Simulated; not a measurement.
# Ga₂P+ (triplet): trial inputs and their diagnosis

2 inputs are run for Ga₂P+ (triplet) as typed; the log has to tell whether the result can be used and what must change.

Method: the settings change from run to run; program: unnamed code, Gaussian basis.

25 further runs of the same task are left out: 2 for a known fault of the program, 12 that didn't finish, 11 set aside as unsound or not needed. Runs told in other sessions of the task aren't counted.

## (1) The system

The geometry is a PBE0/def2-TZVP stationary point (not a proven minimum) of the parent state, kept for this charge and spin. No spin-orbit coupling is included. The filled d shell of Ga may be among the frozen orbitals whatever the setting's name suggests.

3 atoms, charge 1, spin multiplicity 3.

Atoms are counted from 1 here; the program's logs count them from 0.

Bond lengths: Ga1–P2 2.386 Å, P2–Ga3 2.386 Å. Angles: Ga1–P2–Ga3 180.0°.

## (2) Attempt 1

The input, in.yaml:

```yaml
crystal:
  periodic: [false, false, false]
  atoms:
    - {symbol: Ga, position_ang: [0.000000, 0.000000, 2.385600]}
    - {symbol: P, position_ang: [0.000000, 0.000000, 0.000000]}
    - {symbol: Ga, position_ang: [0.000000, 0.000000, -2.385600]}
basis:
  gaussian: {orbitals: cc-pVDZ}
total_charge: 1
magnetization: {spin_polarized: false, initial_magnetization: 2}
correlation: {method: sc_nevpt2, electrons: outside_noble_gas, active_space: {window: {electrons: 4, orbitals: 7}, states: [{multiplicity: 3, weights: [1, 1]}, {multiplicity: 5, weights: [1]}], root: 0}}
multiplicity: 3
```

Command:

```sh
$ dft run in.yaml --threads 1 --pin off --events-out ev --progress --plain --max-ram 2393MiB
```

The log of the run:

```text
Error: YAML parse error: error: line 12 column 1: unknown field `multiplicity`, expected one of crystal, accuracy, basis, kpoints, hamiltonian, magnetization, projection, total_charge, correlation, batch, efield, external_charges, scf, relax, neb, saddle, md, ramp, phonons, dielectric, real_time, elastic, magnetic_configurations, gw, evaluate, workflow, output, checkpoint, execution
  --> <input>:12:1
   |
10 | magnetization: {spin_polarized: false, initial_magnetization: 2}
11 | correlation: {method: sc_nevpt2, electrons: outside_noble_gas, ac…
12 | multiplicity: 3
   | ^ unknown field `multiplicity`, expected one of crystal, accuracy, basis, kpoints, hamiltonian, magnetization, projection, total_charge, correlation, batch, efield, external_charges, scf, relax, neb, saddle, md, ramp, phonons, dielectric, real_time, elastic, magnetic_configurations, gw, evaluate, workflow, output, checkpoint, execution
```

It took 0.03 s on 1 thread of Arm Neoverse V1, shared host.

What is wrong: The run was refused. The input holds a key that the program doesn't read here. Cure: remove it or spell it as the reference does.

## (3) Attempt 2

The input, in.yaml:

```yaml
crystal:
  periodic: [false, false, false]
  atoms:
    - {symbol: Ga, position_ang: [0.000000, 0.000000, 2.385600]}
    - {symbol: P, position_ang: [0.000000, 0.000000, 0.000000]}
    - {symbol: Ga, position_ang: [0.000000, 0.000000, -2.385600]}
basis:
  gaussian: {orbitals: def2-TZVP}
total_charge: 1
magnetization: {spin_polarized: false, initial_magnetization: 2}
correlation: {method: sc_nevpt2, electrons: outside_noble_gas, active_space: {window: {electrons: 4, orbitals: 4}, states: [{multiplicity: 3, irrep: T2g, weights: [1]}]}}
```

Same command.

The log of the run:

```text
Functional definition: HF
  name "HF"
  cite "Fock, Z. Phys. 61, 126 (1930) doi:10.1007/BF01340294"
  parent pbe
  exchange = exact_x
  correlation = 0
1522 factors; integrals over basis functions are off by at most 2.0e-7 eV
mean field evaluation 1: about -113931.8436 eV, gradient 2.0e1 eV
mean field evaluation 2: about -113931.9031 eV, gradient 2.0e1 eV
mean field evaluation 4: about -113933.8442 eV, gradient 1.6e0 eV
mean field evaluation 8: about -113933.8666 eV, gradient 2.2e-1 eV
mean field evaluation 16: about -113933.8755 eV, gradient 7.2e-1 eV
mean field evaluation 32: about -113934.2580 eV, gradient 2.2e-5 eV
mean field evaluation 64: about -113931.2461 eV, gradient 1.3e0 eV
mean field evaluation 96: about -113931.1190 eV, gradient 1.3e-2 eV
mean field evaluation 128: about -113933.8673 eV, gradient 2.9e-6 eV
mean field -113934.25798445 eV, -4187.0067535148 hartree, gradient 2.3e-6 eV, S^2 2.000000; 10 other end points of the search recorded, 0 dependent functions left out
reference -113934.25798445 eV, -4187.0067535148 hartree; 39, 37 occupied and 94, 96 virtual orbitals, 1522 factors
Error: the irrep T2g is not accepted for these orbitals, which take Ag, B3u, B2u, B1g, B1u, B2g, B3g, Au, or 1 to 8
```

Run time: 40 s. Hardware: 1 thread of Arm Neoverse V1, shared host; peak memory 0.41 GiB.

**Diagnosis.** The run stopped with an error. The symmetry label isn't among those of the (sub)group in which the program labels its orbitals. To mend it, name an irrep that the log lists.

## (4) How the runs ended

```
attempt                  level                ended                                                                                            cause    time
      1    NEVPT2(4,7)/cc-pVDZ              refused                                         the input holds a key that the program doesn't read here  0.03 s
      2  NEVPT2(4,4)/def2-TZVP  stopped by an error  the symmetry label isn't among those of the (sub)group in which the program labels its orbitals    40 s
```

1 refused, 1 stopped by an error.
